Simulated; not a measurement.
# PbO (SMILES [O][Pb]): a chain of runs

Wanted: a series of 30 runs (PBE/def2-SVP, UPBE/def2-SVP, PBE-D3(BJ)/def2-TZVP, UPBE-D3(BJ)/def2-TZVP, SVWN5/def2-TZVP, USVWN5/def2-TZVP, wB97M-V/def2-TZVPD, U-wB97M-V/def2-TZVPD, and more) of OPb. 

Program for the calculation: unnamed code.

**What is known from experiment.**

The most precise values concern the v = 5 level of the excited C′ state of ²⁰⁸PbO. Double-resonance laser spectroscopy of the a–C′ band, on isotopically enriched vapour at 973 K, gives a rotational constant B₅ = 0.2395 ± 0.0003 cm⁻¹ [1]. Vibrational averaging puts B₅ below the equilibrium constant of C′. The vibrational energy is G(5) = 2625.1 ± 0.1 cm⁻¹, taking Te = 24947 cm⁻¹ from earlier work [1]; a revised Te would shift G(5) equally in the opposite sense.

Four other states were seen in emission to the ground state X from flames of lead vapour and ozone at 500–600 K [2]. The a–X (0,0) band lies at 15912 cm⁻¹ from a fit to band heads, and the B–X (0,0) head was observed at 22178 cm⁻¹ [2]. The terms linear in v′ are 478.4 cm⁻¹ for a and 502.0 cm⁻¹ for B, with quadratic terms of −2.5 and −3.8 cm⁻¹ [2]. The authors regard earlier literature constants for a, A and B as better determined than their own [2]. Minimum-to-minimum energies lie above the (0,0) positions by roughly 0.01–0.02 eV, since X has the larger zero-point energy.

For A, the part of the emission that follows laser excitation of the ozone gives a (0,0) head at 19708 cm⁻¹ and a linear term of 441.9 cm⁻¹, under a tentative assignment [2]. Individual heads depart from the A and b fits by up to several tens of cm⁻¹ [2].

The b state has a linear term of 441.0 cm⁻¹ and a head at 16297 cm⁻¹ assigned as (0,0) [2]. This assignment is tentative: the numbering rests on band positions without isotope shifts and could be off by a whole vibrational quantum.

Sources

[1] "Preparation and detection of states with simultaneous spin alignment and molecular orientation in PbO" (2008, arXiv:0807.4851)
[2] "A Study of the Chemiluminescence of the Pb + O3 Reactions" (1976, doi:10.6028/jres.080A.018)

The runs below aren't set against these values.

### Step 1. The structure to begin with

PbO: 2 atoms, total charge 0, spin state singlet. As SMILES, `[O][Pb]`. The bond length is the measured one. The run starts from this shape.

Bond lengths: O1–Pb2 1.922 Å.

### Step 2. A geometry optimisation at PBE/def2-SVP (core potential) (run 1)

File input.yaml:

```yaml
crystal:
  periodic: [false, false, false]
  atoms:
    - symbol: O
      position_ang: [0.000000, 0.000000, 0.000000]
    - symbol: Pb
      position_ang: [0.000000, 0.000000, 1.921813]
basis:
  gaussian:
    orbitals: def2-SVP
hamiltonian:
  xc: pbe
relax:
  f_tol: 0.002
output:
  orbitals: {seedname: orbitals}
```

Launch:

```bash
dft run input.yaml --threads 1 --pin off --max-ram 3480MiB --events-out events.jsonl --progress --plain --runs-dir runs
```

What it wrote, shortened:

```text
Warning: RAYON_NUM_THREADS=1 ignored (pool sized by the plan → 1); use --threads N
[...]
Functional definition: PBE
  name "PBE"
[...]
439 factors; their error is unknown
[...]
mean field -7291.82296467 eV, -267.9695513766 hartree, gradient 3.9e-5 eV, S^2 0.000000; 0 other end points of the search recorded, 0 dependent functions left out
[...]
reference -7291.82299049 eV, -267.9695523255 hartree; 15, 15 occupied and 25, 25 virtual orbitals, 439 factors
relax step   1: F+E_penalty+E_count = -7291.82296467 eV  Δ(F+E_penalty+E_count) = +0.000e0 eV  max|allowed force component| = 1.328e0 eV/Å  Δτ_max = 0.0000 Å  (26 SCF iters, accepted)
[...]
relax step   2: F+E_penalty+E_count = -7291.85009087 eV  Δ(F+E_penalty+E_count) = -2.713e-2 eV  max|allowed force component| = 1.394e-1 eV/Å  Δτ_max = 0.0239 Å  (25 SCF iters, accepted)
[...]
relax step   3: F+E_penalty+E_count = -7291.85044287 eV  Δ(F+E_penalty+E_count) = -3.520e-4 eV  max|allowed force component| = 7.606e-4 eV/Å  Δτ_max = 0.0025 Å  (26 SCF iters, accepted)
439 factors; their error is unknown
mean field -7291.85044287 eV, -267.9705611818 hartree, gradient 7.8e-6 eV, S^2 0.000000; 1 other end points of the search recorded, 0 dependent functions left out
[...]
reference -7291.85046864 eV, -267.9705621287 hartree; 15, 15 occupied and 25, 25 virtual orbitals, 439 factors
Total energy: -7291.85046864 eV, -267.9705621287 hartree
Atom 0 at     0.000000    -0.000000    -0.021416 Å, force    -0.000000     0.000000     0.000761 eV/Å
Atom 1 at    -0.000000     0.000000     1.943229 Å, force     0.000000    -0.000000    -0.000761 eV/Å
Dipole moment:    -0.000000    -0.000000     0.814849 e Å
```

Run time: 0.86 s. Hardware: 1 thread of AMD EPYC 9R45 (Zen 5), shared host; peak memory 0.1 GiB.

Steps, from the record of the run:

```csv
step,energy from the first frame kept (eV),largest force (eV/Å)
1,0.0000,1.3275
2,-0.0271,0.1394
3,-0.0275,0.0008
```

After the run. Bond lengths: O1–Pb2 1.965 Å.

### Step 3. The harmonic vibrations at PBE/def2-SVP (core potential) (run 2)

File input.yaml:

```yaml
crystal:
  periodic: [false, false, false]
  atoms:
    - symbol: O
      position_ang: [0.000000, -0.000000, -0.021416]
    - symbol: Pb
      position_ang: [-0.000000, 0.000000, 1.943229]
basis:
  gaussian:
    orbitals: def2-SVP
hamiltonian:
  xc: pbe
phonons:
  temperatures:
    t_min: 298.15
    t_max: 298.15
    t_step: 1
```

Launch:

```bash
dft run input.yaml --threads 1 --pin off --max-ram 3480MiB --events-out events.jsonl --progress --plain --runs-dir runs
```

What it wrote:

```text
Warning: RAYON_NUM_THREADS=1 ignored (pool sized by the plan → 1); use --threads N
[... 6 lines left out ...]
439 factors; their error is unknown
[... 14 lines left out ...]
439 factors; their error is unknown
[... 10 lines left out ...]
439 factors; their error is unknown
[... 9 lines left out ...]
439 factors; their error is unknown
[... 4 lines left out ...]
439 factors; their error is unknown
[... 5 lines left out ...]
439 factors; their error is unknown
[... 4 lines left out ...]
439 factors; their error is unknown
[... 4 lines left out ...]
439 factors; their error is unknown
[... 4 lines left out ...]
439 factors; their error is unknown
[... 5 lines left out ...]
439 factors; their error is unknown
[... 6 lines left out ...]
Dipole moment:    -0.000000     0.000000     0.814848 e Å
Vibrations: 716.31 cm⁻¹, zero-point energy 0.044405 eV
```

It took 1.9 s on 1 thread of AMD EPYC 9R45 (Zen 5), shared host; peak memory 0.1 GiB.

Runs 3 to 25 aren't shown in full; the table further down has their settings and results.

### Step 4. Vibrational wavenumbers at CCSD(T)/def2-TZVP (core potential) (run 26)

File in.yaml:

```yaml
crystal:
  periodic: [false, false, false]
  atoms:
    - symbol: O
      position_ang: [-0.000000, -0.000000, -0.006052]
    - symbol: Pb
      position_ang: [0.000000, 0.000000, 1.927865]
basis:
  gaussian:
    orbitals: def2-TZVP
correlation:
  method: ccsd_t
accuracy: high
scf:
  omitted_lower_state_checks: [cluster_reference]
phonons:
  temperatures:
    t_min: 298.15
    t_max: 298.15
    t_step: 1
```

Launch:

```bash
dft run in.yaml --threads 1 --pin off --max-ram 3480MiB --events-out events.jsonl --progress --plain --runs-dir runs
```

What it wrote:

```text
Warning: RAYON_NUM_THREADS=1 ignored (pool sized by the plan → 1); use --threads N
[... 74 lines left out ...]
5 core orbitals not correlated: weight in the atoms' cores, before any rotation towards them, 1.000 or more for the frozen orbitals, at most 0.000 for the correlated occupied ones
[... 128 lines left out ...]
5 core orbitals not correlated: weight in the atoms' cores, before any rotation towards them, 1.000 or more for the frozen orbitals, at most 0.000 for the correlated occupied ones
[... 126 lines left out ...]
5 core orbitals not correlated: weight in the atoms' cores, before any rotation towards them, 1.000 or more for the frozen orbitals, at most 0.000 for the correlated occupied ones
[... 96 lines left out ...]
Dipole moment:    -0.000000     0.000000     0.890126 e Å
[... 1 line left out ...]
Checks for a lower state left out: cluster_reference
```

Run time: 3 min. Hardware: 1 thread of AMD EPYC 9R45 (Zen 5), shared host; peak memory 0.58 GiB.

Runs 27 to 29 aren't shown in full; the table further down has their settings and results.

### Step 5. The doublet cation: a structure relaxation at U-wB97X-V/def2-TZVP (core potential) (run 30)

File in.yaml:

```yaml
crystal:
  periodic: [false, false, false]
  atoms:
    - symbol: O
      position_ang: [-0.000000, -0.000000, 0.015260]
    - symbol: Pb
      position_ang: [0.000000, 0.000000, 1.906553]
basis:
  gaussian:
    orbitals: def2-TZVP
relax: {}
magnetization:
  spin_polarized: true
  initial_magnetization: 1
hamiltonian:
  xc: {name: wB97X-V}
total_charge: 1
```

Launch:

```bash
dft run in.yaml --threads 1 --pin off --max-ram 3480MiB --events-out events.jsonl --progress --plain --runs-dir runs
```

What it wrote, shortened:

```text
Warning: RAYON_NUM_THREADS=1 ignored (pool sized by the plan → 1); use --threads N
[...]
Functional definition: wB97X-V
  name "wB97X-V"
[...]
      + integral(e_c_pw_opposite_spin*poly(b97_u_opposite, cos0, cos1)) + vv10(b, c)
568 factors; their error is unknown
176 factors; integrals over basis functions are off by at most 1.1e-5 eV
[...]
mean field -7284.83216298 eV, -267.7126441530 hartree, gradient 2.6e-6 eV, S^2 0.754873; 4 other end points of the search recorded, 0 dependent functions left out
[...]
reference -7284.83216179 eV, -267.7126441093 hartree; 15, 14 occupied and 66, 67 virtual orbitals, 568 factors
relax step   1: F+E_penalty+E_count = -7284.83216298 eV  Δ(F+E_penalty+E_count) = +0.000e0 eV  max|allowed force component| = 5.005e0 eV/Å  Δτ_max = 0.0000 Å  (213 SCF iters, accepted)
[...]
relax step   2: F+E_penalty+E_count = -7285.20200818 eV  Δ(F+E_penalty+E_count) = -3.698e-1 eV  max|allowed force component| = 1.580e-1 eV/Å  Δτ_max = 0.0803 Å  (56 SCF iters, accepted)
[...]
relax step   3: F+E_penalty+E_count = -7285.20261431 eV  Δ(F+E_penalty+E_count) = -6.061e-4 eV  max|allowed force component| = 4.017e-3 eV/Å  Δτ_max = 0.0038 Å  (54 SCF iters, accepted)
568 factors; their error is unknown
176 factors; integrals over basis functions are off by at most 1.1e-5 eV
[...]
mean field -7285.20261431 eV, -267.7262579880 hartree, gradient 2.9e-5 eV, S^2 0.757425; 4 other end points of the search recorded, 0 dependent functions left out
[...]
reference -7285.20261308 eV, -267.7262579431 hartree; 15, 14 occupied and 66, 67 virtual orbitals, 568 factors
Total energy: -7285.20261308 eV, -267.7262579431 hartree
Atom 0 at    -0.000000     0.000000    -0.068775 Å, force     0.000000    -0.000000    -0.004017 eV/Å
Atom 1 at     0.000000    -0.000000     1.990588 Å, force     0.000000    -0.000000     0.004017 eV/Å
Dipole moment:     0.000000     0.000000     0.629911 e Å
```

Wall time 28 s (1 thread of AMD EPYC 9R45 (Zen 5), shared host); peak memory 0.28 GiB.

Step by step:

```
step  energy from the first frame kept (eV)  largest force (eV/Å)
   1                                 0.0000                5.0045
   2                                -0.3698                0.1580
   3                                -0.3705                0.0040
```

After the run. Bond lengths: O1–Pb2 2.059 Å.

### Step 6. Overview of the runs

```
run                                   level         task  walk f tol  partner  energy (Eh)  dipole moment (D)  wall time
  1           PBE/def2-SVP (core potential)     optimise       0.002     base  -267.970562               3.91     0.86 s
  2           PBE/def2-SVP (core potential)  frequencies           –     base  -267.970562               3.91      1.9 s
  3          UPBE/def2-SVP (core potential)       energy           –   cation  -267.627896                  –      1.8 s
  4          UPBE/def2-SVP (core potential)     optimise           –   cation  -267.639359                  –      3.9 s
  5   PBE-D3(BJ)/def2-TZVP (core potential)     optimise       0.002     base  -268.080763               4.32      1.7 s
  6   PBE-D3(BJ)/def2-TZVP (core potential)  frequencies           –     base  -268.080763               4.32      4.2 s
  7  UPBE-D3(BJ)/def2-TZVP (core potential)       energy           –   cation  -267.732960                  –      5.1 s
  8  UPBE-D3(BJ)/def2-TZVP (core potential)     optimise           –   cation  -267.743296                  –       10 s
  9        SVWN5/def2-TZVP (core potential)     optimise       0.002     base  -267.337972               4.22      1.2 s
 10        SVWN5/def2-TZVP (core potential)  frequencies           –     base  -267.337972               4.22        3 s
 11       USVWN5/def2-TZVP (core potential)       energy           –   cation  -266.971444                  –      1.1 s
 12       USVWN5/def2-TZVP (core potential)     optimise           –   cation  -266.978170                  –      7.2 s
 13     wB97M-V/def2-TZVPD (core potential)     optimise       0.002     base  -268.016654               4.99      8.1 s
 14     wB97M-V/def2-TZVPD (core potential)  frequencies           –     base  -268.016654               4.99       17 s
 15   U-wB97M-V/def2-TZVPD (core potential)       energy           –   cation  -267.678147                  –       15 s
 16   U-wB97M-V/def2-TZVPD (core potential)     optimise           –   cation  -267.691400                  –       43 s
 17     B3LYP-D4/def2-TZVP (core potential)     optimise       0.002     base  -268.184098               4.69      1.4 s
 18     B3LYP-D4/def2-TZVP (core potential)  frequencies           –     base  -268.184098               4.69      4.8 s
 19    UB3LYP-D4/def2-TZVP (core potential)       energy           –   cation  -267.843220                  –      3.9 s
 20    UB3LYP-D4/def2-TZVP (core potential)     optimise           –   cation  -267.854855                  –      9.6 s
 21       r2SCAN/def2-TZVP (core potential)     optimise       0.002     base  -268.167870               4.44      3.3 s
 22       r2SCAN/def2-TZVP (core potential)  frequencies           –     base  -268.167870               4.44      6.6 s
 23     U-r2SCAN/def2-TZVP (core potential)       energy           –   cation  -267.827696                  –      9.6 s
 24     U-r2SCAN/def2-TZVP (core potential)     optimise           –   cation  -267.838832                  –       16 s
 25      CCSD(T)/def2-TZVP (core potential)     optimise       0.002     base  -267.323947               4.28       57 s
 26      CCSD(T)/def2-TZVP (core potential)  frequencies           –     base  -267.323947               4.28      3 min
 27      wB97X-V/def2-TZVP (core potential)     optimise       0.002     base  -268.048595               4.84      5.4 s
 28      wB97X-V/def2-TZVP (core potential)  frequencies           –     base  -268.048595               4.84       12 s
 29    U-wB97X-V/def2-TZVP (core potential)       energy           –   cation  -267.712644                  –      8.1 s
 30    U-wB97X-V/def2-TZVP (core potential)     optimise           –   cation  -267.726258                  –       28 s
```

### Step 7. What came out

| quantity | value |
| --- | --- |
| doublet cation, run 30: total energy at the end | -267.72626 Eh |
| doublet cation, run 30: bond length | 2.059 Å |
| doublet cation, run 30: ⟨S²⟩ | 0.757 |
| vertical ionisation energy (to the doublet cation), PBE/def2-SVP | 9.324 eV |
| vertical ionisation energy (to the doublet cation), wB97M-V/def2-TZVPD | 9.211 eV |
| vertical ionisation energy (to the doublet cation), r2SCAN/def2-TZVP | 9.257 eV |
| adiabatic ionisation energy (to the doublet cation, no zero-point term), PBE/def2-SVP | 9.012 eV |
| adiabatic ionisation energy (to the doublet cation, no zero-point term), PBE-D3(BJ)/def2-TZVP | 9.183 eV |
| adiabatic ionisation energy (to the doublet cation, no zero-point term), wB97M-V/def2-TZVPD | 8.851 eV |
| adiabatic ionisation energy (to the doublet cation, no zero-point term), B3LYP-D4/def2-TZVP | 8.959 eV |
| adiabatic ionisation energy (to the doublet cation, no zero-point term), wB97X-V/def2-TZVP | 8.771 eV |

In words: At PBE/def2-SVP: removing an electron at fixed nuclei costs 9.32 eV (215 kcal/mol). At wB97M-V/def2-TZVPD: removing an electron at fixed nuclei costs 9.21 eV (889 kJ/mol). At r2SCAN/def2-TZVP: the vertical ionisation energy comes to 9.26 eV (213 kcal/mol). At PBE/def2-SVP: the adiabatic ionisation energy (to the doublet cation, no zero-point term) is 9.01 eV (208 kcal/mol). At PBE-D3(BJ)/def2-TZVP: the adiabatic ionisation energy (to the doublet cation, no zero-point term) is 9.18 eV (212 kcal/mol). At wB97M-V/def2-TZVPD: the adiabatic ionisation energy (to the doublet cation, no zero-point term) is 8.85 eV (854 kJ/mol). Totals of different functionals can't be ranked against each other. In runs 25, 26 the T1 diagnostic is large, so a single reference may not serve. In runs 25, 26 the log says that unrestricted orbitals would lower the reference, so the values rest on an unstable closed-shell determinant (other closed-shell runs at this shape may share the fault). All runs together took 7.8 min, the longest 3 min.
